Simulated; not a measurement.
# GaHCl2 (singlet): one geometry, many settings at a displaced geometry (v2)

What do other methods and options give for GaHCl2 (singlet) at this geometry, and how long do they take?

Computed with an electronic-structure code, Gaussian basis. Level: the settings change from run to run.

8 further runs of the same task are left out: 2 for a known fault of the program, 2 that didn't finish, 4 set aside as unsound or not needed.

## (1) The system

The geometry is a PBE0/def2-TZVP stationary point (not a proven minimum) with its atoms shifted at random (size 0.100 Å). No spin-orbit coupling is included. The filled d shell of Ga may be among the frozen orbitals whatever the setting's name suggests; the logs give the count.

4 atoms, charge 0, spin multiplicity 1.

Atoms are counted from 1 here; the program's logs count them from 0.

Bond lengths: Cl1–Ga2 2.130 Å, Ga2–Cl3 2.154 Å, Ga2–H4 1.466 Å. Angles: Cl1–Ga2–Cl3 114.1°, Cl1–Ga2–H4 121.4°, Cl3–Ga2–H4 122.8°.

Coordinates:

```
Cl    0.1033   -0.5772    1.7918
Ga   -0.0616    0.5699    0.0049
Cl    0.0150   -0.6012   -1.8018
H     0.0981    2.0273    0.0149
```

## (2) HF/cc-pVDZ

in.yaml

```yaml
crystal:
  periodic: [false, false, false]
  atoms:
    - {symbol: Cl, position_ang: [0.103289, -0.577154, 1.791796]}
    - {symbol: Ga, position_ang: [-0.061585, 0.569868, 0.004878]}
    - {symbol: Cl, position_ang: [0.015035, -0.601204, -1.801814]}
    - {symbol: H, position_ang: [0.098144, 2.027340, 0.014912]}
basis:
  gaussian: {orbitals: cc-pVDZ}
magnetization: {spin_polarized: false}
hamiltonian: {xc: hf}
output: {orbitals: {seedname: orbitals}}
```

Command:

```sh
> dft run in.yaml --threads 1 --pin off --events-out ev --progress --plain --max-ram 2393MiB
```

Output:

```text
Functional definition: HF
  name "HF"
  cite "Fock, Z. Phys. 61, 126 (1930) doi:10.1007/BF01340294"
  parent pbe
  exchange = exact_x
  correlation = 0
757 factors; integrals over basis functions are off by at most 8.7e-4 eV
mean field evaluation 1: about -77358.5386 eV, gradient 1.8e1 eV
mean field evaluation 2: about -77358.5475 eV, gradient 1.8e1 eV
mean field evaluation 4: about -77359.7308 eV, gradient 1.2e0 eV
mean field evaluation 8: about -77359.7406 eV, gradient 3.3e-4 eV
mean field -77359.74058615 eV, -2842.9180302256 hartree, gradient 1.9e-5 eV, S^2 0.000000; 0 other end points of the search recorded, 0 dependent functions left out
reference -77359.74058615 eV, -2842.9180302256 hartree; 33, 33 occupied and 35, 35 virtual orbitals, 757 factors
Total energy: -77359.74058615 eV, -2842.9180302256 hartree
```

Wall time 2.4 s (1 thread of Intel Xeon at 2.70GHz, shared host).

## (3) BCCD on UHF/cc-pVDZ

in.yaml, as its differences from that of step 2:

```diff
@@ -9,4 +9,3 @@
   gaussian: {orbitals: cc-pVDZ}
-magnetization: {spin_polarized: false}
-hamiltonian: {xc: hf}
-output: {orbitals: {seedname: orbitals}}
+magnetization: {spin_polarized: true, initial_magnetization: 0}
+correlation: {method: bccd, electrons: outside_noble_gas, diis_vectors: 4}
```

Same command.

Output (excerpt; [...] marks lines left out):

```text
Functional definition: HF
  name "HF"
  cite "Fock, Z. Phys. 61, 126 (1930) doi:10.1007/BF01340294"
  parent pbe
[...]
757 factors; integrals over basis functions are off by at most 8.7e-4 eV
[...]
mean field -77359.74058615 eV, -2842.9180302256 hartree, gradient 1.8e-6 eV, S^2 0.000000; 0 other end points of the search recorded, 0 dependent functions left out
24 core orbitals not correlated: weight in the atoms' cores, before any rotation towards them, 0.986 or more for the frozen orbitals, at most 0.017 for the correlated occupied ones
reference -77359.74058615 eV, -2842.9180302256 hartree; 9, 9 occupied and 35, 35 virtual orbitals, 757 factors
second order -8.88193206 eV of doubles, -0.00000000 eV of singles
cycle   1  -9.52877995 eV  change   -6.5e-1 eV  update   6.2e-2
[...]
cycle  10  -9.73315218 eV  change   -5.5e-6 eV  update   3.5e-6
Total energy: -77369.47373833 eV, -2843.2757169709 hartree
```

It took 5.5 s on 1 thread of Intel Xeon at 2.70GHz, shared host.

From the report: ⟨S²⟩ of the determinant 0.000 (pure singlet: 0.00); correlation -9.7332 eV; largest double amplitude 0.02.

## (4) MP2 on RHF/cc-pVDZ

in.yaml, as its differences from that of step 3:

```diff
@@ -9,3 +9,5 @@
   gaussian: {orbitals: cc-pVDZ}
-magnetization: {spin_polarized: true, initial_magnetization: 0}
-correlation: {method: bccd, electrons: outside_noble_gas, diis_vectors: 4}
+magnetization: {spin_polarized: false}
+correlation: {method: mp2, electrons: outside_noble_gas}
+scf: {lower_state_search: light}
+output: {forces: true}
```

The command is unchanged.

Output (excerpt; [...] marks lines left out):

```text
Functional definition: HF
  name "HF"
  cite "Fock, Z. Phys. 61, 126 (1930) doi:10.1007/BF01340294"
  parent pbe
[...]
757 factors; integrals over basis functions are off by at most 8.7e-4 eV
[...]
mean field -77359.74058615 eV, -2842.9180302256 hartree, gradient 1.5e-6 eV, S^2 0.000000; 0 other end points of the search recorded, 0 dependent functions left out
24 core orbitals not correlated: weight in the atoms' cores, before any rotation towards them, 0.986 or more for the frozen orbitals, at most 0.017 for the correlated occupied ones
reference -77359.74058615 eV, -2842.9180302256 hartree; 9, 9 occupied and 35, 35 virtual orbitals, 757 factors
second order -8.88193206 eV of doubles, -0.00000000 eV of singles
[...]
Total energy: -77368.62251821 eV, -2843.2444352084 hartree
Atom 0 at     0.103289    -0.577154     1.791796 Å, force    -0.128075    -0.225096     0.418829 eV/Å
Atom 1 at    -0.061585     0.569868     0.004878 Å, force     0.354199    -1.519761    -0.331012 eV/Å
Atom 2 at     0.015035    -0.601204    -1.801814 Å, force    -0.160331     0.033936    -0.061640 eV/Å
Atom 3 at     0.098144     2.027340     0.014912 Å, force    -0.065793     1.710921    -0.026177 eV/Å
Dipole moment:    -0.117758     0.407960     0.017169 e Å
```

Wall time 3.7 s (1 thread of Intel Xeon at 2.70GHz, shared host).

## (5) MP2 on RHF/def2-mTZVP

in.yaml, as its differences from that of step 4:

```diff
@@ -8,6 +8,5 @@
 basis:
-  gaussian: {orbitals: cc-pVDZ}
+  gaussian: {orbitals: def2-mTZVP}
 magnetization: {spin_polarized: false}
 correlation: {method: mp2, electrons: outside_noble_gas}
-scf: {lower_state_search: light}
-output: {forces: true}
+accuracy: high
```

Same command.

Output:

```text
Functional definition: HF
  name "HF"
  cite "Fock, Z. Phys. 61, 126 (1930) doi:10.1007/BF01340294"
  parent pbe
  exchange = exact_x
  correlation = 0
1464 factors; integrals over basis functions are off by at most 4.7e-9 eV
mean field evaluation 1: about -77359.3757 eV, gradient 1.9e1 eV
mean field evaluation 2: about -77359.5224 eV, gradient 2.0e1 eV
mean field evaluation 4: about -77360.7975 eV, gradient 2.5e0 eV
mean field evaluation 8: about -77360.8216 eV, gradient 4.7e-2 eV
mean field evaluation 16: about -77360.8216 eV, gradient 2.0e-7 eV
mean field -77360.82157955 eV, -2842.9577560002 hartree, gradient 1.3e-8 eV, S^2 0.000000; 0 other end points of the search recorded, 0 dependent functions left out
24 core orbitals not correlated: weight in the atoms' cores, before any rotation towards them, 0.984 or more for the frozen orbitals, at most 0.022 for the correlated occupied ones
reference -77360.82157955 eV, -2842.9577560002 hartree; 9, 9 occupied and 50, 50 virtual orbitals, 1464 factors
second order -9.08448475 eV of doubles, -0.00000000 eV of singles
Total energy: -77369.90606430 eV, -2843.2916046569 hartree
```

Wall time 3.9 s (1 thread of Intel Xeon at 2.70GHz, shared host).

## (6) CCSD on UHF/cc-pVDZ

in.yaml, as its differences from that of step 5:

```diff
@@ -8,5 +8,4 @@
 basis:
-  gaussian: {orbitals: def2-mTZVP}
-magnetization: {spin_polarized: false}
-correlation: {method: mp2, electrons: outside_noble_gas}
-accuracy: high
+  gaussian: {orbitals: cc-pVDZ, point_charges: [{charge: -0.50, position_ang: [3.537, 0.883, -0.577]}]}
+magnetization: {spin_polarized: true, initial_magnetization: 0}
+correlation: {method: ccsd, electrons: outside_noble_gas}
```

Same command.

Output (excerpt; [...] marks lines left out):

```text
Functional definition: HF
  name "HF"
  cite "Fock, Z. Phys. 61, 126 (1930) doi:10.1007/BF01340294"
  parent pbe
[...]
757 factors; integrals over basis functions are off by at most 8.7e-4 eV
[...]
mean field -77359.95678576 eV, -2842.9259754145 hartree, gradient 2.0e-6 eV, S^2 0.000000; 0 other end points of the search recorded, 0 dependent functions left out
24 core orbitals not correlated: weight in the atoms' cores, before any rotation towards them, 0.985 or more for the frozen orbitals, at most 0.017 for the correlated occupied ones
reference -77359.95678576 eV, -2842.9259754145 hartree; 9, 9 occupied and 35, 35 virtual orbitals, 757 factors
second order -8.86369098 eV of doubles, -0.00000000 eV of singles
cycle   1  -9.50597393 eV  change   -6.4e-1 eV  update   6.1e-2
[...]
cycle   8  -9.72370041 eV  change   -1.1e-5 eV  update   2.1e-5
Total energy: -77369.68048616 eV, -2843.2833148135 hartree
```

Wall time 3.6 s (1 thread of Intel Xeon at 2.70GHz, shared host).

From the report: ⟨S²⟩ of the determinant 0.000 (pure singlet: 0.00); correlation -9.7237 eV; T1 0.010; largest double amplitude 0.02.

## (7) CCSD(T) on UHF/cc-pVDZ

in.yaml, as its differences from that of step 6:

```diff
@@ -8,4 +8,4 @@
 basis:
-  gaussian: {orbitals: cc-pVDZ, point_charges: [{charge: -0.50, position_ang: [3.537, 0.883, -0.577]}]}
+  gaussian: {orbitals: cc-pVDZ}
 magnetization: {spin_polarized: true, initial_magnetization: 0}
-correlation: {method: ccsd, electrons: outside_noble_gas}
+correlation: {method: ccsd_t, electrons: valence}
```

Same command.

Output (excerpt; [...] marks lines left out):

```text
Functional definition: HF
  name "HF"
  cite "Fock, Z. Phys. 61, 126 (1930) doi:10.1007/BF01340294"
  parent pbe
[...]
757 factors; integrals over basis functions are off by at most 8.7e-4 eV
[...]
mean field -77359.74058615 eV, -2842.9180302256 hartree, gradient 1.8e-6 eV, S^2 0.000000; 0 other end points of the search recorded, 0 dependent functions left out
19 core orbitals not correlated: weight in the atoms' cores, before any rotation towards them, 1.000 or more for the frozen orbitals, at most 0.000 for the correlated occupied ones
reference -77359.74058615 eV, -2842.9180302256 hartree; 14, 14 occupied and 35, 35 virtual orbitals, 757 factors
second order -9.40850772 eV of doubles, -0.00000000 eV of singles
cycle   1  -10.01974549 eV  change   -6.1e-1 eV  update   6.8e-2
[...]
cycle   8  -10.27414796 eV  change   -1.5e-5 eV  update   2.4e-5
perturbative correction -0.24061073 eV, -0.0088422813 hartree
Total energy: -77370.25534485 eV, -2843.3044404805 hartree
```

Wall time 10 s (1 thread of Intel Xeon at 2.70GHz, shared host).

From the report: ⟨S²⟩ of the determinant 0.000 (pure singlet: 0.00); correlation -10.5148 eV; T1 0.009; largest double amplitude 0.02.

## (8) HF/STO-3G

in.yaml, as its differences from that of step 7:

```diff
@@ -8,4 +8,6 @@
 basis:
-  gaussian: {orbitals: cc-pVDZ}
-magnetization: {spin_polarized: true, initial_magnetization: 0}
-correlation: {method: ccsd_t, electrons: valence}
+  gaussian: {orbitals: STO-3G}
+magnetization: {spin_polarized: false}
+hamiltonian: {xc: hf}
+accuracy: high
+output: {forces: true, orbitals: {seedname: orbitals}}
```

Launched as before.

Output (excerpt; [...] marks lines left out):

```text
Functional definition: HF
  name "HF"
  cite "Fock, Z. Phys. 61, 126 (1930) doi:10.1007/BF01340294"
  parent pbe
[...]
598 factors; integrals over basis functions are off by at most 1.1e-8 eV
[...]
mean field -76484.53514251 eV, -2810.7548234073 hartree, gradient 3.6e-8 eV, S^2 0.000000; 0 other end points of the search recorded, 0 dependent functions left out
[...]
reference -76484.53514251 eV, -2810.7548234073 hartree; 33, 33 occupied and 4, 4 virtual orbitals, 598 factors
Total energy: -76484.53514251 eV, -2810.7548234073 hartree
Atom 0 at     0.103289    -0.577154     1.791796 Å, force    -0.266844     0.686118    -1.353392 eV/Å
Atom 1 at    -0.061585     0.569868     0.004878 Å, force     0.969469     0.688724    -0.165825 eV/Å
Atom 2 at     0.015035    -0.601204    -1.801814 Å, force    -0.205228     0.866920     1.570946 eV/Å
Atom 3 at     0.098144     2.027340     0.014912 Å, force    -0.497396    -2.241762    -0.051729 eV/Å
Dipole moment:    -0.123488     0.520032     0.010864 e Å
```

Wall time 1.3 s (1 thread of Intel Xeon at 2.70GHz, shared host).

## (9) BCCD(T) on UHF/cc-pVDZ

in.yaml, as its differences from that of step 8:

```diff
@@ -8,6 +8,4 @@
 basis:
-  gaussian: {orbitals: STO-3G}
-magnetization: {spin_polarized: false}
-hamiltonian: {xc: hf}
-accuracy: high
-output: {forces: true, orbitals: {seedname: orbitals}}
+  gaussian: {orbitals: cc-pVDZ}
+magnetization: {spin_polarized: true, initial_magnetization: 0}
+correlation: {method: bccd_t, electrons: outside_noble_gas}
```

The command is unchanged.

Output (excerpt; [...] marks lines left out):

```text
Functional definition: HF
  name "HF"
  cite "Fock, Z. Phys. 61, 126 (1930) doi:10.1007/BF01340294"
  parent pbe
[...]
757 factors; integrals over basis functions are off by at most 8.7e-4 eV
[...]
mean field -77359.74058615 eV, -2842.9180302256 hartree, gradient 1.8e-6 eV, S^2 0.000000; 0 other end points of the search recorded, 0 dependent functions left out
24 core orbitals not correlated: weight in the atoms' cores, before any rotation towards them, 0.986 or more for the frozen orbitals, at most 0.017 for the correlated occupied ones
reference -77359.74058615 eV, -2842.9180302256 hartree; 9, 9 occupied and 35, 35 virtual orbitals, 757 factors
second order -8.88193206 eV of doubles, -0.00000000 eV of singles
cycle   1  -9.52877995 eV  change   -6.5e-1 eV  update   6.2e-2
[...]
cycle   8  -9.73315191 eV  change   -2.1e-5 eV  update   2.1e-5
perturbative correction -0.20815275 eV, -0.0076494725 hartree
Total energy: -77369.68189081 eV, -2843.2833664334 hartree
```

Run time: 5.5 s. Hardware: 1 thread of Intel Xeon at 2.70GHz, shared host.

From the report: ⟨S²⟩ of the determinant 0.000 (pure singlet: 0.00); correlation -9.9413 eV; largest double amplitude 0.02.

## (10) CCSD(T)/aug-cc-pVDZ

in.yaml, as its differences from that of step 9:

```diff
@@ -8,4 +8,6 @@
 basis:
-  gaussian: {orbitals: cc-pVDZ}
-magnetization: {spin_polarized: true, initial_magnetization: 0}
-correlation: {method: bccd_t, electrons: outside_noble_gas}
+  gaussian: {orbitals: aug-cc-pVDZ}
+magnetization: {spin_polarized: false}
+hamiltonian: {xc: {name: PBE0}}
+correlation: {method: ccsd_t, electrons: outside_noble_gas}
+output: {forces: true}
```

The command is unchanged.

Output (excerpt; [...] marks lines left out):

```text
Functional definition: PBE0
  name "PBE0"
  cite "Adamo & Barone, J. Chem. Phys. 110, 6158 (1999) doi:10.1063/1.478522"
  cite "Perdew, Burke & Ernzerhof, Phys. Rev. Lett. 77, 3865 (1996) doi:10.1103/PhysRevLett.77.3865"
  parent pbe
[...]
1025 factors; integrals over basis functions are off by at most 5.0e-4 eV
[...]
mean field -77426.79867003 eV, -2845.3823693544 hartree, gradient 4.0e-6 eV, S^2 0.000000; 0 other end points of the search recorded, 0 dependent functions left out
24 core orbitals not correlated: weight in the atoms' cores, before any rotation towards them, 0.985 or more for the frozen orbitals, at most 0.015 for the correlated occupied ones
reference -77359.39176033 eV, -2842.9052111130 hartree; 9, 9 occupied and 66, 66 virtual orbitals, 1025 factors
second order -9.81381723 eV of doubles, -0.22490383 eV of singles
cycle   1  -10.48584483 eV  change   -4.6e-1 eV  update   6.7e-2
[...]
cycle   9  -10.71852165 eV  change    5.5e-7 eV  update   5.1e-6
perturbative correction -0.30000488 eV, -0.0110249759 hartree
[...]
Total energy: -77370.41028686 eV, -2843.3101344943 hartree
Atom 0 at     0.103289    -0.577154     1.791796 Å, force    -0.100017    -0.417101     0.699514 eV/Å
Atom 1 at    -0.061585     0.569868     0.004878 Å, force     0.298288    -1.244419    -0.329604 eV/Å
Atom 2 at     0.015035    -0.601204    -1.801814 Å, force    -0.146160    -0.160141    -0.343829 eV/Å
Atom 3 at     0.098144     2.027340     0.014912 Å, force    -0.052111     1.821661    -0.026081 eV/Å
Dipole moment:    -0.108146     0.398228     0.017141 e Å
```

It took 28 s on 1 thread of Intel Xeon at 2.70GHz, shared host; peak memory 0.42 GiB.

From the report: correlation -11.0185 eV; T1 0.014; largest double amplitude 0.02. The orbitals are Kohn-Sham ones, so correlation energy and T1 don't compare with those on Hartree-Fock orbitals.

## (11) All runs side by side

Where basis and cores are those of an earlier RCCSDT(Q)/cc-pVDZ run (-77369.7202 eV), and the state is the same kind, the miss against it is given.

```csv
level,correlated,functions,energy (eV),from RCCSDT(Q) (meV),time
HF/cc-pVDZ,,68,-77359.7406,9979.6,2.4 s
BCCD on UHF/cc-pVDZ,outside noble gas,68,-77369.4737,246.5,5.5 s
MP2 on RHF/cc-pVDZ,outside noble gas,68,-77368.6225,1097.7,3.7 s
MP2 on RHF/def2-mTZVP,outside noble gas,83,-77369.9061,,3.9 s
CCSD on UHF/cc-pVDZ (beside a point charge),outside noble gas,68,-77369.6805,,3.6 s
CCSD(T) on UHF/cc-pVDZ,valence,68,-77370.2553,,10 s
HF/STO-3G,,37,-76484.5351,,1.3 s
BCCD(T) on UHF/cc-pVDZ,outside noble gas,68,-77369.6819,38.3,5.5 s
CCSD(T)/aug-cc-pVDZ (on PBE0 orbitals),outside noble gas,99,-77370.4103,,28 s
```

## (12) What came out

```
quantity                                         value
    runs                                             9
quickest                              HF/STO-3G, 1.3 s
 slowest  CCSD(T)/aug-cc-pVDZ (on PBE0 orbitals), 28 s
```

In words: Total energies in different bases, with other cores or another treatment of relativity can't be set against each other. CCSD(T)/aug-cc-pVDZ (on PBE0 orbitals) took 21 times as long as HF/STO-3G; the jobs differ in more than the method. Among the correlated runs with a miss given, it spans +38 to +1098 meV. Hartree-Fock, CASSCF and CASCI lack dynamic correlation by design.
